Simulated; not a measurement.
# SiC (F-43m): Sc in place of Si, part 2 of 3

Aim: put Sc in place of Si into a supercell of SiC (F-43m) with 32 atoms, relax the atoms and find what it costs and how the neighbours respond, in several charge states.

DFT PBE, scalar-relativistic, plane waves, PAW.

## 3. The log goes on: Sc_Si, charge +0, atoms relaxed at the host's cell

Output, continued:

```text
SCF iter   2: F=—  HF=-15691.593562 eV  |F-HF|=—  |Δ(HF+E_count)|=   1.37e-7  Δρ=6.15e-6 (↑5.31e-6 ↓6.15e-6)  dr2=4.65e-7  dr2_m=3.25e-9  M=1.000 μB ∫|m|=1.053 μB  β_m=0.45  ethr=1.23e-9  ⟨swp⟩=2.0  Hψ=330  notcnv=0
iter 3 did not close the SCF: its close was put off for a magnetic moment that had not settled (scf_convergence_deferred on its scf_iter line)
SCF iter   3: F=-15691.593562 eV  HF=-15691.593562 eV  |F-HF|=5.28e-8  |Δ(HF+E_count)|=   9.72e-8  Δρ=2.57e-6 (↑2.43e-6 ↓2.57e-6)  dr2=8.44e-8  dr2_m=1.03e-9  M=1.000 μB ∫|m|=1.053 μB  β_m=0.72  ethr=7.41e-11  ⟨swp⟩=7.0  Hψ=2449  notcnv=0
SCF iter   4: F=-15691.593562 eV  HF=-15691.593562 eV  |F-HF|=1.34e-9  |Δ(HF+E_count)|=   6.63e-8  Δρ=3.88e-7 (↑3.88e-7 ↓3.48e-7)  dr2=2.56e-9  dr2_m=4.26e-12  M=1.000 μB ∫|m|=1.053 μB  ethr=6.25e-11  ⟨swp⟩=5.2  Hψ=1931  notcnv=0
SCF 5 converged in 4 iterations: F = -15691.593562 eV  dr2 = 2.56e-9
relax step   5: F+E_penalty+E_count = -15691.59356241 eV  Δ(F+E_penalty+E_count) = -8.388e-7 eV  max|allowed force component| = 1.456e-2 eV/Å  Δτ_max = 0.0000 Å  (4 SCF iters, accepted)
SCF converged after 4 iterations
Magnetization: 1.0000 μB (68.0000 up, 67.0000 down)
Absolute magnetization: 1.0542 μB (∫|ρ↑−ρ↓|, with the PAW one-centre terms)
Spin contamination: 0.0013 ħ² per cell (⟨S²⟩ above its minimum at these occupations)
Per-site moments (μB) at R_I (Å): [(0.07601750756126509, 0.8734645611534385), (0.0007941927652052034, 0.7627725383322462), (0.0007941927652052511, 0.7627725383322463), (0.0028328922603411562, 0.7747465545994432), (0.0007941927652052733, 0.7627725383322463), (0.002832892260341115, 0.774746554599443), (0.000794192765205201, 0.7627725383322462), (0.0007941927652052112, 0.7627725383322466), (0.0007941927652051847, 0.7627725383322463), (0.0007941927652052594, 0.7627725383322463), (0.0007941927652052291, 0.7627725383322463), (0.002832892260341145, 0.774746554599443), (0.0007941927652052119, 0.7627725383322463), (0.0007941927652051849, 0.7627725383322463), (0.0007941927652052001, 0.7627725383322462), (0.000794192765205216, 0.7627725383322459), (0.0790702107039152, 0.7627725383322463), (0.01870865357982097, 0.7747465545994436), (0.018708653579820936, 0.7747465545994437), (0.018708653579820985, 0.7747465545994437), (0.0187086535798209, 0.7747465545994431), (0.018708653579820964, 0.774746554599443), (0.01870865357982096, 0.7747465545994437), (0.018708653579820843, 0.7747465545994433), (0.01870865357982094, 0.7747465545994435), (0.01870865357982087, 0.7747465545994432), (0.018708653579820912, 0.7747465545994437), (0.018708653579820933, 0.774746554599443), (0.018708653579820912, 0.7747465545994433), (0.07907021070391507, 0.7627725383322463), (0.07907021070391504, 0.7627725383322462), (0.07907021070391505, 0.7627725383322459)]
Free energy (F): -15691.593562 eV
Harris-Foulkes:  -15691.593562 eV  (|F-HF|=1.34e-9)
Internal energy: -15691.585835 eV  (E = F + TS)
E sigma→0 (E₀):  -15691.589699 eV
Entropy (-TS):   -0.007727 eV (-0.241 meV/atom)
Fermi energy:    9.564926 eV
--- Per-component energies (eV) ---
  E_band       = 307.144342
  E_kinetic    = 2395.010373
  E_local      = -2617.988050  (includes V_loc(G=0)·N_el)
  E_nonlocal   = 889.147227
  E_hartree    = 867.495968
  E_xc         = -1737.825392
  E_vxc        = -1833.079032  (∫ρ·V_xc dr)
  E_paw        = -10236.187722  (= ΣΔE_a)
  E_vpaw       = -260.937947  (= ΣTr[D̂ρ^β])
  E_aug_tail   = 0.000191  (compensation charges beyond the density's cutoff)
  E_ewald      = -5251.238429
  E_smearing   = -0.007727  (= −TS)
  E_closure    = -0.000000  (closes the sum)
  Σ components = -15691.593562   (vs F -15691.593562, Δ=0.00e0)
--- Forces (eV/Å), atoms counted from 1 ---
  atom   1  Sc     0.00000000    -0.00000000     0.00000000
  atom   2  Si    -0.00941064     0.01010037    -0.01010037
  atom   3  Si    -0.01010037     0.00941064    -0.01010037
  atom   4  Si    -0.00000000    -0.00000000     0.00000000
  atom   5  Si     0.01010037    -0.01010037    -0.00941064
  atom   6  Si     0.00000000    -0.00000000    -0.00000000
  atom   7  Si    -0.00941064    -0.01010037     0.01010037
  atom   8  Si     0.01010037    -0.00941064    -0.01010037
  atom   9  Si     0.00941064    -0.01010037    -0.01010037
  atom  10  Si     0.01010037     0.00941064     0.01010037
  atom  11  Si    -0.01010037    -0.01010037     0.00941064
  atom  12  Si     0.00000000    -0.00000000     0.00000000
  atom  13  Si     0.01010037     0.01010037     0.00941064
  atom  14  Si     0.00941064     0.01010037     0.01010037
  atom  15  Si    -0.01010037    -0.00941064     0.01010037
  atom  16  Si    -0.01010037     0.01010037    -0.00941064
  atom  17  C     -0.00330269     0.00330269     0.00330269
  atom  18  C     -0.00608306    -0.00608306     0.01455970
  atom  19  C      0.00608306     0.00608306     0.01455970
  atom  20  C      0.01455970     0.00608306     0.00608306
  atom  21  C      0.00608306    -0.00608306    -0.01455970
  atom  22  C     -0.00608306    -0.01455970     0.00608306
  atom  23  C     -0.00608306     0.01455970    -0.00608306
  atom  24  C      0.00608306    -0.01455970    -0.00608306
  atom  25  C      0.01455970    -0.00608306    -0.00608306
  atom  26  C     -0.01455970     0.00608306    -0.00608306
  atom  27  C      0.00608306     0.01455970     0.00608306
  atom  28  C     -0.00608306     0.00608306    -0.01455970
  atom  29  C     -0.01455970    -0.00608306     0.00608306
  atom  30  C     -0.00330269    -0.00330269    -0.00330269
  atom  31  C      0.00330269     0.00330269    -0.00330269
  atom  32  C      0.00330269    -0.00330269     0.00330269
  max |Σ_I F_I| component: 4.03e-17 eV/Å
--- Band table (eV) ---
  k-point 0 ↑: bands = ["-38.0550", "-16.8513", "-16.8513", "-16.8513", "-4.6241", "-4.6241", "-4.6241", "-4.1165", "-1.9537", "-1.9537", "-1.9537", "-1.9212", "-1.9212", "-1.9212", "-1.9157", "-1.9157", "-1.5918", "-1.5918", "-1.5918", "-0.7647", "2.4035", "2.4035", "2.4035", "2.4222", "2.4222", "2.4882", "2.4882", "2.4882", "2.8770", "2.8770", "2.8770", "4.1802", "5.2006", "5.2006", "5.2006", "5.2915", "5.4511", "5.4511", "5.4511", "5.5812", "5.5812", "5.5812", "5.5921", "5.5921", "6.1134", "6.1134", "6.1134", "7.0958", "7.0958", "7.0958", "7.1114", "7.1114", "7.1598", "7.3098", "7.3098", "7.3098", "8.0255", "8.0255", "8.0255", "8.1420", "8.8317", "8.8317", "8.8656", "8.8656", "8.8656", "9.3322", "9.3322", "9.3322", "12.6406", "12.6406", "12.7996", "12.7996", "12.7996", "13.1774", "13.1774", "13.1774", "13.3444", "13.3444", "13.3444", "13.9252", "14.6371", "14.6371", "15.2762", "15.2762", "15.2762", "16.2006", "16.3690", "16.3690", "16.3690", "17.2832", "17.2832", "17.2832", "17.3523", "17.3523", "17.3523", "17.4145", "17.4145", "17.6274", "17.6274", "17.6274"]
  k-point 1 ↑: bands = ["-38.0550", "-16.8513", "-16.8513", "-16.8513", "-5.3011", "-3.9031", "-3.8232", "-3.8232", "-3.4413", "-2.6140", "-2.4865", "-2.4865", "-2.4218", "-1.9433", "-1.4363", "-1.3639", "-1.3639", "-0.7757", "-0.6041", "-0.6041", "1.9850", "2.0138", "2.0718", "2.0718", "2.2130", "2.3621", "2.6247", "2.8261", "2.8261", "3.4972", "4.1812", "4.2209", "4.4120", "4.4120", "4.7729", "4.9871", "5.1345", "5.1345", "5.4381", "5.4923", "5.7052", "5.7052", "6.2184", "6.5817", "6.5915", "6.5915", "6.6352", "6.6496", "6.6496", "6.8477", "6.8865", "6.8865", "6.9516", "7.4335", "7.4335", "7.5775", "8.2190", "8.2636", "8.2637", "8.2637", "8.2871", "8.4291", "8.6389", "8.6389", "8.6844", "8.8875", "9.3820", "9.3820", "11.7019", "12.3695", "12.3695", "13.1349", "13.3387", "13.7327", "13.9478", "13.9478", "14.6580", "14.6910", "14.8171", "14.8212", "14.9866", "14.9866", "15.0322", "15.2412", "15.2412", "15.6447", "16.0383", "16.0780", "16.2728", "16.2728", "16.3706", "16.6423", "16.7950", "16.8933", "16.8933", "17.1014", "17.1170", "17.2358", "17.2358", "17.3001"]
  k-point 0 ↓: bands = ["-37.9634", "-16.7556", "-16.7556", "-16.7556", "-4.5935", "-4.5935", "-4.5935", "-4.0677", "-1.9148", "-1.9148", "-1.9148", "-1.8927", "-1.8927", "-1.8927", "-1.8868", "-1.8868", "-1.5070", "-1.5070", "-1.5070", "-0.6727", "2.4216", "2.4216", "2.4216", "2.4491", "2.4491", "2.5116", "2.5116", "2.5116", "2.9209", "2.9209", "2.9209", "4.2520", "5.2383", "5.2383", "5.2383", "5.3227", "5.4740", "5.4740", "5.4740", "5.6119", "5.6119", "5.6119", "5.6239", "5.6239", "6.1653", "6.1653", "6.1653", "7.1224", "7.1224", "7.1224", "7.1507", "7.1507", "7.1727", "7.3472", "7.3472", "7.3472", "8.1253", "8.1253", "8.1253", "8.3268", "8.8613", "8.8613", "8.9005", "8.9005", "8.9005", "9.5167", "9.5167", "9.5167", "12.6759", "12.6759", "12.8310", "12.8310", "12.8310", "13.1858", "13.1858", "13.1858", "13.3729", "13.3729", "13.3729", "13.9782", "14.6680", "14.6680", "15.3049", "15.3049", "15.3049", "16.2464", "16.4100", "16.4100", "16.4100", "17.2904", "17.2904", "17.2904", "17.3741", "17.3741", "17.3741", "17.4250", "17.4250", "17.6469", "17.6469", "17.6469"]
  k-point 1 ↓: bands = ["-37.9634", "-16.7556", "-16.7556", "-16.7556", "-5.2690", "-3.8781", "-3.7844", "-3.7844", "-3.4042", "-2.5691", "-2.4471", "-2.4471", "-2.3843", "-1.8696", "-1.4058", "-1.3162", "-1.3162", "-0.6822", "-0.5371", "-0.5371", "2.0077", "2.0343", "2.0959", "2.0959", "2.2448", "2.3853", "2.6472", "2.8552", "2.8552", "3.5390", "4.2286", "4.2398", "4.4471", "4.4471", "4.8159", "5.0143", "5.1705", "5.1705", "5.4956", "5.5189", "5.7380", "5.7380", "6.2787", "6.6088", "6.6359", "6.6359", "6.6556", "6.6819", "6.6819", "6.8844", "6.9273", "6.9273", "6.9924", "7.4907", "7.4907", "7.6427", "8.2449", "8.2982", "8.3023", "8.3023", "8.3232", "8.4776", "8.6854", "8.6854", "8.8967", "9.0550", "9.5710", "9.5710", "11.7267", "12.3988", "12.3988", "13.1841", "13.3937", "13.7767", "13.9834", "13.9834", "14.6674", "14.7106", "14.8307", "14.8404", "15.0093", "15.0093", "15.0597", "15.2613", "15.2613", "15.6697", "16.0721", "16.0962", "16.3097", "16.3097", "16.4096", "16.6658", "16.8286", "16.9158", "16.9158", "17.1260", "17.1278", "17.2596", "17.2596", "17.3064"]
--- Relaxed structure (5 steps of the walk, 5 accepted, 0 SCFs on fresh bases) ---
  F+E_penalty+E_count = -15691.59356241 eV   max|allowed force component| = 1.456e-2 eV/Å
  atoms:
    - { symbol: Sc, position: [0.0, 0.25, 0.0] }
    - { symbol: Si, position: [0.25112051463243046, 0.25, 0.7465673608648811] }
    - { symbol: Si, position: [0.0, 0.5011205146324306, 0.7465673608648812] }
    - { symbol: Si, position: [0.5, 0.25, 0.5] }
    - { symbol: Si, position: [0.25343263913511893, 0.5034326391351189, 0.5045531537675494] }
    - { symbol: Si, position: [0.0, 0.75, 0.5] }
    - { symbol: Si, position: [0.7465673608648811, 0.25, 0.25112051463243046] }
    - { symbol: Si, position: [0.5045531537675494, 0.5034326391351189, 0.25343263913511893] }
    - { symbol: Si, position: [0.25343263913511893, 0.7545531537675494, 0.25343263913511893] }
    - { symbol: Si, position: [0.0, -0.003432639135118931, 0.2511205146324305] }
    - { symbol: Si, position: [0.7465673608648812, 0.5011205146324306, 0.0] }
    - { symbol: Si, position: [0.5, 0.75, 0.0] }
    - { symbol: Si, position: [0.2511205146324305, -0.003432639135118931, 0.0] }
    - { symbol: Si, position: [0.7488794853675695, 0.7454468462324506, 0.7488794853675695] }
    - { symbol: Si, position: [0.4954468462324507, -0.0011205146324305137, 0.7488794853675697] }
    - { symbol: Si, position: [0.7488794853675697, -0.0011205146324305137, 0.4954468462324507] }
    - { symbol: C, position: [0.2791346647350059, 0.5291346647350059, 0.2791346647350059] }
    - { symbol: C, position: [0.4973861491821121, 0.5015538101050073, -4.336808689942018e-19] }
    - { symbol: C, position: [0.2515538101050073, 0.7473861491821121, 0.0] }
    - { symbol: C, position: [0.7484461898949928, 0.4958323390771048, 0.7484461898949927] }
    - { symbol: C, position: [0.5026138508178879, 0.7526138508178879, 0.7541676609228953] }
    - { symbol: C, position: [0.24583233907710467, -0.0015538101050074915, 0.7484461898949926] }
    - { symbol: C, position: [0.0, 0.5015538101050073, 0.4973861491821121] }
    - { symbol: C, position: [0.7541676609228953, 0.7526138508178879, 0.5026138508178879] }
    - { symbol: C, position: [0.502613850817888, 0.0041676609228952395, 0.502613850817888] }
    - { symbol: C, position: [0.25155381010500744, 0.24999999999999997, 0.4973861491821122] }
    - { symbol: C, position: [0.0, 0.7473861491821121, 0.2515538101050073] }
    - { symbol: C, position: [0.7484461898949926, -0.0015538101050074915, 0.24583233907710467] }
    - { symbol: C, position: [0.4973861491821122, 0.24999999999999997, 0.25155381010500744] }
    - { symbol: C, position: [0.0, -0.029134664735005943, 0.0] }
    - { symbol: C, position: [0.7208653352649941, 0.2500000000000001, 0.0] }
    - { symbol: C, position: [0.0, 0.2500000000000001, 0.7208653352649941] }
--- Löwdin populations: 32 sites ---
  site symbol       q [e]    m [muB]
     0     Sc     10.0201     0.1187
     1     Si      2.9510    -0.0041
     2     Si      2.9510    -0.0041
     3     Si      2.9482     0.0026
     4     Si      2.9510    -0.0041
     5     Si      2.9482     0.0026
     6     Si      2.9510    -0.0041
     7     Si      2.9510    -0.0041
     8     Si      2.9510    -0.0041
     9     Si      2.9510    -0.0041
    10     Si      2.9510    -0.0041
    11     Si      2.9482     0.0026
    12     Si      2.9510    -0.0041
    13     Si      2.9510    -0.0041
    14     Si      2.9510    -0.0041
    15     Si      2.9510    -0.0041
    16      C      4.9771     0.1372
    17      C      4.9647     0.0296
    18      C      4.9647     0.0296
    19      C      4.9647     0.0296
    20      C      4.9647     0.0296
    21      C      4.9647     0.0296
    22      C      4.9647     0.0296
    23      C      4.9647     0.0296
    24      C      4.9647     0.0296
    25      C      4.9647     0.0296
    26      C      4.9647     0.0296
    27      C      4.9647     0.0296
    28      C      4.9647     0.0296
    29      C      4.9771     0.1372
    30      C      4.9771     0.1372
    31      C      4.9771     0.1372
  spilling = 0.009175 (of n_electrons = 135.000000)
```

It took 21 s on 8 threads of Arm Neoverse V1, shared host; peak memory 1 GiB.

Relaxation path:

| step | energy from step 1 (eV/cell) | largest force component (eV/Å) |
| --- | --- | --- |
| 1 | 0.0000 | 3.3824 |
| 2 | -1.9966 | 1.1367 |
| 3 | -2.2916 | 0.2407 |
| 4 | -2.3330 | 0.0145 |
| 5 | -2.3330 | 0.0146 |

Step 1 is the start. Step 5 solves the same geometry again.

The largest move, 0.22 Å, is shared by several atoms, C31 among them.

It ends with free energy -15691.594 eV, no gap on the mesh, cell moment 1.00 μB.

Density in a lattice plane of the grid's cell (edges 7.59 and 7.59 Å, at 0.250 of the third edge), which holds Sc and Si and C.

Ten even steps from ' ' (0.05 e/Å³) to '@' (7.43 e/Å³):
```
##==..                        ....::....    --##
::                              ....        ..::
                                                
......                                        ..
::::....                                    ....
::::..                                      ..::
....                                        ....
            ....                                
          ..::::..                              
        ..::::::....                            
        ..::::....                              
          ..                                    
                      ......                    
                      ..::::..                  
                    ..::::::....                
                    ..::::..                    
                      ..                        
::::..                            ......        
%%##--                          ..::::..    ..==
@@%%--                          ..::::..    --%%
```
Columns run along the first of these edges and rows up along the second, over one cell in 24 and 20 even steps from the bottom left corner. Atoms in the plane (fractional): Sc at (0.00, 0.00), Si at (0.25, 0.75), Si at (0.50, 0.50), Si at (0.75, 0.25), C at (0.25, 0.50), C at (0.50, 0.25), C at (0.72, 1.00), C at (1.00, 0.72).

ELF in the same plane.

Values, 12 rows by 12 columns:
```
0.64 0.17 0.19 0.18 0.24 0.12 0.06 0.61 0.71 0.74 0.26 0.57
0.68 0.79 0.69 0.21 0.37 0.24 0.07 0.32 0.37 0.24 0.04 0.26
0.23 0.82 0.74 0.33 0.19 0.17 0.04 0.06 0.04 0.02 0.24 0.74
0.48 0.82 0.42 0.68 0.72 0.26 0.16 0.26 0.15 0.04 0.37 0.71
0.52 0.21 0.65 0.87 0.77 0.71 0.17 0.37 0.26 0.06 0.32 0.61
0.03 0.18 0.66 0.04 0.84 0.76 0.43 0.17 0.16 0.04 0.07 0.06
0.03 0.39 0.76 0.66 0.75 0.37 0.76 0.71 0.26 0.17 0.24 0.12
0.06 0.26 0.43 0.25 0.15 0.75 0.84 0.77 0.72 0.19 0.37 0.24
0.05 0.07 0.05 0.02 0.25 0.66 0.04 0.87 0.68 0.33 0.21 0.18
0.04 0.04 0.04 0.05 0.43 0.76 0.66 0.65 0.42 0.74 0.69 0.19
0.80 0.57 0.04 0.07 0.26 0.39 0.18 0.21 0.82 0.82 0.79 0.17
0.04 0.80 0.04 0.05 0.06 0.03 0.03 0.52 0.48 0.23 0.68 0.64
```
Columns run along the first of these edges and rows up along the second, over one cell in 12 and 12 even steps from the bottom left corner. Atoms in the plane (fractional): Sc at (0.00, 0.00), Si at (0.25, 0.75), Si at (0.50, 0.50), Si at (0.75, 0.25), C at (0.25, 0.50), C at (0.50, 0.25), C at (0.72, 1.00), C at (1.00, 0.72).

Both are smooth fields of the valence electrons: close to the nuclei they are not physical.

Spin density (up less down) in a lattice plane of the grid's cell (edges 7.59 and 7.59 Å, at 0.250 of the third edge), which holds Sc and Si and C.

Ten even steps from '0' (0.00 e/Å³) to '9' (0.12 e/Å³):
```
221000000000001331442112
111000000000000100110001
432000000000000000000002
862000000000000000000015
930000000000000000000026
741000000000000000000002
731000000000000000000015
210000110000000000000012
000001200000000000000000
000001110000000000000000
000000110000000000000000
000000000000000000000000
000000000000000000000000
000000000001100000000000
000000000011121000000000
000000000000110000000000
000000000000000000000000
210000000000000011001101
531000000000000243254212
554100000000001486995213
```
Columns run along the first of these edges and rows up along the second, over one cell in 24 and 20 even steps from the bottom left corner. Atoms in the plane (fractional): Sc at (0.00, 0.00), Si at (0.25, 0.75), Si at (0.50, 0.50), Si at (0.75, 0.25), C at (0.25, 0.50), C at (0.50, 0.25), C at (0.72, 1.00), C at (1.00, 0.72).

The highest ELF values outside the cores: 0.93 on the C–Si line, 0.9 Å from C; 0.83 on the C–Sc line, 0.7 Å from C.

(Part 2 of 3 ends here.)
